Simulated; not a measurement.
# Si3BTe2: a closer look at a trial structure, part 4 of 4

This session takes a relaxed cell of Si3BTe2 and sets out to see whether it has a gap, which orbitals make up the states near it and how charge is shared, tighten the relaxation, compute its phonons and repeat the electronic structure at other levels of theory.

DFT PBE, scalar-relativistic, plane waves, PAW. Earlier steps stand in the parts before.

## (8) Level of theory: LDA

The input, input.yaml:

```yaml
crystal:
  lattice:
    - [3.5486804335, 0.0, 0.0]
    - [0.0, 3.711312449, 0.0]
    - [0.0, 0.0, 11.3045968717]
  atoms:
    - { symbol: Si, position: [0.5, 0.0, 0.9684647303] }
    - { symbol: Si, position: [0.0, 0.0, 0.8354444181] }
    - { symbol: Si, position: [0.0, 0.5, 0.1484794071] }
    - { symbol: B, position: [0.5, 0.5, 0.0574288842] }
    - { symbol: Te, position: [0.0, 0.0, 0.3074735148] }
    - { symbol: Te, position: [0.0, 0.5, 0.6827090456] }
basis:
  ecutwfc: 420
kpoints:
  mp_grid: { grid: [10, 10, 4] }
  band_path:
    path:
      - [[0.0, 0.0, 0.0], [0.5, 0.0, 0.0], [0.5, 0.5, 0.0], [0.0, 0.5, 0.0], [0.0, 0.0, 0.0], [0.0, 0.0, 0.5], [0.5, 0.0, 0.5], [0.5, 0.5, 0.5], [0.0, 0.5, 0.5], [0.0, 0.0, 0.5]]
      - [[0.5, 0.0, 0.0], [0.5, 0.0, 0.5]]
      - [[0.0, 0.5, 0.0], [0.0, 0.5, 0.5]]
      - [[0.5, 0.5, 0.0], [0.5, 0.5, 0.5]]
    npoints: 14
hamiltonian:
  xc: lda
scf:
  occupations: { method: gaussian, width: 0.1 }
  n_extra_bands: 15
output:
  forces: true
  stress: true
  eigenvalues: true
  populations: true
  dos: { projected: true, de: 0.02, nscf_kmesh: { grid: [12, 12, 5] } }
  bader: true
```

On the command line:

```bash
$ dft run input.yaml --threads 1 --pin off --max-ram 2560MiB --backend cpu --events-out ev --progress --plain --runs-dir out
```

Output:

```text
Warning: RAYON_NUM_THREADS=1 ignored (pool sized by the plan → 1); use --threads N
scf.n_extra_bands = 15 over 24 filled bands (N_el = 47.0): the run solves 39 bands
Engine: dft, x86_64-unknown-linux-gnu
Pseudopotentials: kind: paw
Pseudopotential: Si, paw, valence charge 4, recommended cutoff 420 eV (normal), Si.paw
Pseudopotential: B, paw, valence charge 3, recommended cutoff 420 eV (normal), B.paw
Pseudopotential: Te, paw, valence charge 16, recommended cutoff 420 eV (normal), Te.paw
Functional definition: SPW92
  exchange = slater_x
  correlation = pw_c
Crystal: 6 atoms, lattice volume = 148.885 Å³
Basis set: ecut = 420 eV, 2911 PW (Γ)
Bands: 39, of which v1, the nominal top of the filled ones, is band 24 counted from 1 (23 counted from 0)
Symmetry: 4 space group operations
Space group: Pmm2 (ITA 25), of the structure as read, at distance tolerance 5.3e-5 Å
k-points: 108 of 400 (time reversal used)
Non-local potential: Si, projectors of the file, l = 0: 2, l = 1: 2, l = 2: 2
Non-local potential: B, projectors of the file, l = 0: 2, l = 1: 2, l = 2: 1
Non-local potential: Te, projectors of the file, l = 0: 2, l = 1: 2, l = 2: 2, l = 3: 2
PAW form: soft (Blöchl's): semilocal exchange-correlation on the pseudo side does not see the compensation charge
PAW frozen core: Si, regenerated for the run's functional, and the local potential with it (the file was generated under x = pbe(κ = 0.804, μ = 0.2195149727645171), c = pbe(β = 0.06672455060314922))
PAW frozen core: B, regenerated for the run's functional, and the local potential with it (the file was generated under x = pbe(κ = 0.804, μ = 0.2195149727645171), c = pbe(β = 0.06672455060314922))
PAW frozen core: Te, regenerated for the run's functional, and the local potential with it (the file was generated under x = pbe(κ = 0.804, μ = 0.2195149727645171), c = pbe(β = 0.06672455060314922))
PAW one-centre angular grid: Si, 110 points (default); XC on 64 Gauss nodes
PAW one-centre angular grid: B, 110 points (default); XC on 64 Gauss nodes
PAW one-centre angular grid: Te, 590 points (default); XC on 64 Gauss nodes
Initial density: superposition of atomic densities (neutral atoms: chi_scale 0, normalization atom), corrected by the library's trained network
Initial wavefunctions: pseudopotential atomic-orbital guess
Functional: x = slater, c = lda
SCF iter   1: F=—  HF=-15629.629986 eV  |F-HF|=—  |Δ(HF+E_count)|=         —  Δρ=5.32e-3  dr2=9.10e-2  ethr=1.77e-3  ⟨swp⟩=7.5  Hψ=21884  notcnv=0  defer=218
preconditioner: auto → LDOS  [metal: Δε(μ)=0.048 eV  Ē_g=10.586 eV  σ=0.100 eV  W_gap=0.26  n_scr=28 (ndim 8)  ℏωp=15.8 eV  f_vac=0.078  D(μ)=1.06/eV (n_scr^D=4)  β→1.0]
SCF iter   2: F=—  HF=-15629.635237 eV  |F-HF|=—  |Δ(HF+E_count)|=   5.25e-3  Δρ=3.46e-3  dr2=1.47e-1  ethr=1.94e-4  ⟨swp⟩=2.4  Hψ=6255  notcnv=0  defer=769
SCF iter   3: F=—  HF=-15629.617196 eV  |F-HF|=—  |Δ(HF+E_count)|=   1.80e-2  Δρ=1.01e-3  dr2=7.93e-3  ethr=1.94e-4  ⟨swp⟩=2.0  Hψ=4569  notcnv=0  defer=769
SCF iter   4: F=—  HF=-15629.616126 eV  |F-HF|=—  |Δ(HF+E_count)|=   1.07e-3  Δρ=2.59e-4  dr2=4.25e-4  ethr=1.69e-5  ⟨swp⟩=1.8  Hψ=4489  notcnv=0  defer=608
SCF iter   5: F=—  HF=-15629.616052 eV  |F-HF|=—  |Δ(HF+E_count)|=   7.43e-5  Δρ=6.51e-5  dr2=1.77e-5  ethr=9.03e-7  ⟨swp⟩=2.1  Hψ=4415  notcnv=0  defer=607
SCF iter   6: F=—  HF=-15629.616051 eV  |F-HF|=—  |Δ(HF+E_count)|=   1.68e-6  Δρ=2.48e-5  dr2=2.35e-6  ethr=3.77e-8  ⟨swp⟩=2.1  Hψ=5677  notcnv=0  defer=356
SCF iter   7: F=—  HF=-15629.616050 eV  |F-HF|=—  |Δ(HF+E_count)|=   2.76e-7  Δρ=7.27e-6  dr2=1.31e-7  ethr=5.01e-9  ⟨swp⟩=2.0  Hψ=5703  notcnv=0  defer=356
SCF iter   8: F=-15629.616050 eV  HF=-15629.616050 eV  |F-HF|=8.96e-9  |Δ(HF+E_count)|=   1.20e-8  Δρ=2.72e-6  dr2=1.68e-8  ethr=2.13e-10  ⟨swp⟩=12.2  Hψ=22447  notcnv=0
SCF 1 converged in 8 iterations: F = -15629.616050 eV  dr2 = 1.68e-8
NSCF: frozen V_eff on 172 k-points
NSCF: frozen V_eff on 147 k-points
SCF converged after 8 iterations
Free energy (F): -15629.616050 eV
Harris-Foulkes:  -15629.616050 eV  (|F-HF|=8.96e-9)
Internal energy: -15629.608394 eV  (E = F + TS)
E sigma→0 (E₀):  -15629.612222 eV
Entropy (-TS):   -0.007656 eV (-1.276 meV/atom)
Fermi energy:    6.492667 eV
--- Per-component energies (eV) ---
  E_band       = -586.625556
  E_kinetic    = 530.450065
  E_local      = -3427.974976  (includes V_loc(G=0)·N_el)
  E_nonlocal   = -517.149264
  E_hartree    = 1996.087326
  E_xc         = -442.645780
  E_vxc        = -387.286136  (∫ρ·V_xc dr)
  E_paw        = -10550.727219  (= ΣΔE_a)
  E_vpaw       = -776.838391  (= ΣTr[D̂ρ^β])
  E_aug_tail   = -0.000344  (compensation charges beyond the density's cutoff)
  E_ewald      = -3219.304352
  E_core_change = 1.656149  (= ΣΔE_core)
  E_smearing   = -0.007656  (= −TS)
  E_closure    = -0.000000  (closes the sum)
  Σ components = -15629.616050   (vs F -15629.616050, Δ=0.00e0)
--- Forces (eV/Å), atoms counted from 1 ---
  atom   1  Si     0.00000000     0.00000000    -0.00400018
  atom   2  Si     0.00000000     0.00000000    -0.04343755
  atom   3  Si     0.00000000     0.00000000     0.02416497
  atom   4  B      0.00000000     0.00000000     0.01584382
  atom   5  Te     0.00000000     0.00000000    -0.28668395
  atom   6  Te     0.00000000     0.00000000     0.29412101
  max |Σ_I F_I| component: 8.12e-6 eV/Å
--- Stress (GPa, compression-positive) ---
       -3.030752       0.000000       0.000000
        0.000000      -3.394456       0.000000
        0.000000       0.000000      -3.061904
  P = ⅓ Tr σ = -3.1624 GPa (-31.624 kbar)
--- Band table (eV; the first three rows and the last of 108) ---
  k-point 0: bands = ["-30.8283", "-30.8271", "-30.7649", "-30.7372", "-30.7281", "-30.4099", "-30.4032", "-30.3871", "-30.3733", "-30.3631", "-6.9183", "-6.4363", "-4.5553", "-1.9718", "0.8002", "3.3518", "3.4021", "3.9675", "4.0828", "5.0045", "5.2643", "5.4089", "6.8187", "7.4370", "7.6725", "7.7580", "8.4308", "8.8524", "9.1627", "9.9647", "10.4703", "10.9180", "12.3000", "12.3456", "13.1264", "13.4096", "14.4929", "14.6039", "15.0620"]
  k-point 1: bands = ["-30.8283", "-30.8271", "-30.7649", "-30.7372", "-30.7281", "-30.4099", "-30.4032", "-30.3871", "-30.3733", "-30.3631", "-6.9125", "-6.4478", "-4.5364", "-2.0215", "0.9493", "3.0865", "3.3556", "3.9684", "4.0711", "5.2789", "5.3261", "5.4015", "6.8478", "7.4297", "7.6292", "7.7283", "8.3180", "8.8135", "9.0721", "9.6974", "10.9923", "11.1130", "12.3203", "12.3408", "13.0606", "13.5305", "14.4159", "14.4564", "14.4931"]
  k-point 2: bands = ["-30.8283", "-30.8271", "-30.7649", "-30.7372", "-30.7281", "-30.4099", "-30.4032", "-30.3871", "-30.3733", "-30.3631", "-6.9064", "-6.4596", "-4.5172", "-2.0696", "1.1240", "2.7946", "3.3595", "3.9692", "4.0594", "5.2933", "5.3942", "5.6224", "6.8786", "7.4030", "7.5701", "7.6969", "8.1968", "8.7761", "9.0064", "9.6074", "11.0672", "11.7144", "12.2636", "12.3835", "12.9675", "13.4513", "14.3130", "14.3207", "14.3393"]
  k-point 107: bands = ["-30.8315", "-30.8143", "-30.7719", "-30.7322", "-30.7199", "-30.4063", "-30.3940", "-30.3932", "-30.3672", "-30.3603", "-4.6197", "-4.1538", "-1.7915", "-1.4287", "-1.1982", "-0.7191", "1.6710", "2.1824", "2.6767", "2.7622", "3.1041", "3.3486", "3.5924", "3.8466", "7.1161", "7.9001", "8.0627", "8.8764", "9.1396", "9.2231", "10.8069", "11.5873", "12.3917", "12.9317", "14.0227", "15.1851", "15.5236", "15.5838", "16.0656"]
--- Löwdin populations: 6 sites ---
  site symbol       q [e]
     0     Si      3.6885
     1     Si      3.9009
     2     Si      3.5692
     3      B      3.7746
     4     Te     15.9391
     5     Te     15.8863
  spilling = 0.005136 (of n_electrons = 47.000000)
--- Bader charges: 6 sites ---
  site symbol  charge [e]  shift [e]
     0     Si      0.6162     0.0118
     1     Si      0.2213     0.0081
     2     Si      0.9071     0.0047
     3      B     -0.9771     0.0057
     4     Te     -0.3902     0.0011
     5     Te     -0.3772     0.0016
  estimated error of the sums over rays = 4.2e-4 e
```

It took 2.2 min on 1 thread of Intel Xeon 6975P-C (Granite Rapids), shared host; peak memory 0.93 GiB.

By site:

| atom | Löwdin electrons | Bader charge (e) | Bader volume (Å³) |
| --- | --- | --- | --- |
| Si1 | 3.69 | +0.62 | 15.6 |
| Si2 | 3.90 | +0.22 | 18.1 |
| Si3 | 3.57 | +0.91 | 14.3 |
| B4 | 3.77 | -0.98 | 14.7 |
| Te5 | 15.94 | -0.39 | 42.6 |
| Te6 | 15.89 | -0.38 | 42.0 |

The Löwdin counts miss 0.24 of the 47 electrons, which the atomic orbitals do not span, so they are no charges.

From bands.tsv, the levels nearest the Fermi level at the path's corners, in eV from the Fermi level:

```
point  band 21  band 22  band 23  band 24  band 25  band 26  band 27  band 28
    Γ    -1.23    -1.08     0.33     0.94     1.18     1.26     1.94     2.36
    X    -1.76    -1.62    -1.30    -1.12     1.48     2.51     2.76     2.87
    S    -3.28    -3.04    -2.92    -2.66     0.27     1.01     1.66     2.58
    Y    -1.44    -0.49     0.70     1.07     1.35     1.92     2.71     2.83
    Γ    -1.23    -1.08     0.33     0.94     1.18     1.26     1.94     2.36
    Z    -1.10    -0.87     0.39     0.91     1.08     1.20     1.70     2.28
    U    -1.91    -1.62    -1.30    -0.99     1.87     2.43     2.58     2.93
    R    -3.39    -3.14    -2.90    -2.65     0.62     1.41     1.57     2.38
    T    -1.44    -0.49     0.70     0.81     1.07     1.16     3.00     3.54
    Z    -1.10    -0.87     0.39     0.91     1.08     1.20     1.70     2.28
    X    -1.76    -1.62    -1.30    -1.12     1.48     2.51     2.76     2.87
    U    -1.91    -1.62    -1.30    -0.99     1.87     2.43     2.58     2.93
    Y    -1.44    -0.49     0.70     1.07     1.35     1.92     2.71     2.83
    T    -1.44    -0.49     0.70     0.81     1.07     1.16     3.00     3.54
    S    -3.28    -3.04    -2.92    -2.66     0.27     1.01     1.66     2.58
    R    -3.39    -3.14    -2.90    -2.65     0.62     1.41     1.57     2.38
```

States per cell in windows of 1 eV, from dos.tsv and pdos.tsv (zero at the Fermi level):

```csv
from,to,total,Si 3s,Si 3p,B 2p,Te 5p
-8,-7,1.27,0.49,0.29,0.16,0.15
-7,-6,1.48,0.45,0.39,0.18,0.26
-6,-5,1.34,0.27,0.42,0.15,0.31
-5,-4,2.64,0.11,1.10,0.26,1.03
-4,-3,3.90,0.13,1.30,0.36,1.90
-3,-2,4.45,0.12,1.46,0.68,2.05
-2,-1,3.15,0.08,0.99,0.62,1.37
-1,0,1.55,0.04,0.45,0.21,0.80
0,1,1.21,0.09,0.22,0.05,0.80
1,2,2.35,0.28,0.88,0.13,0.67
2,3,3.73,0.42,1.47,0.26,0.84
3,4,3.61,0.41,1.20,0.31,0.60
4,5,3.68,0.23,1.36,0.24,0.30
5,6,3.52,0.14,1.09,0.27,0.13
```

A further 27 or so states lie below the table's range.

## (9) The levels side by side

| level | gap (eV) | pressure (GPa) | CPU time | against the first |
| --- | --- | --- | --- | --- |
| PBE | 0.00 | 0.0 | 2.3 min | × 1 |
| LDA | 0.00 | -3.2 | 2.2 min | × 0.97 |

All at the geometry relaxed with the first.

## (10) Results

The summary covers parts 1 to 4.

| quantity | value |
| --- | --- |
| gap | none (metal) |
| states at the Fermi level | 0.83 per eV per cell |
| Bader charges | Si +0.18 to +1.07, B -1.18, Te -0.42 to -0.41 e |
| optical modes at Γ | 50 to 673 cm⁻¹ |
| gap (LDA) | none (metal) |
| states at the Fermi level (LDA) | 0.83 per eV per cell |
| Bader charges (LDA) | Si +0.22 to +0.91, B -0.98, Te -0.39 to -0.38 e |

**Reading.** There is no gap at this level. Of the projected weight within 0.25 eV of the Fermi level, the largest part is Te 5p (75 %). Bader charges reach 1.2 e, so charge transfer in this metal is strong. All optical modes at Γ are real, so no distortion that keeps the cell lowers the energy to second order; that says nothing of other wave vectors. All levels find a metal. At this fixed cell LDA gives -3.2 GPa, so it would relax to a smaller volume. Spin-orbit coupling is left out, which matters for the bands of Te. Layers here are held mostly by dispersion, which this level lacks, so their spacing and the stiffness across them are unreliable there. For a metal these values are sensitive to the k mesh.
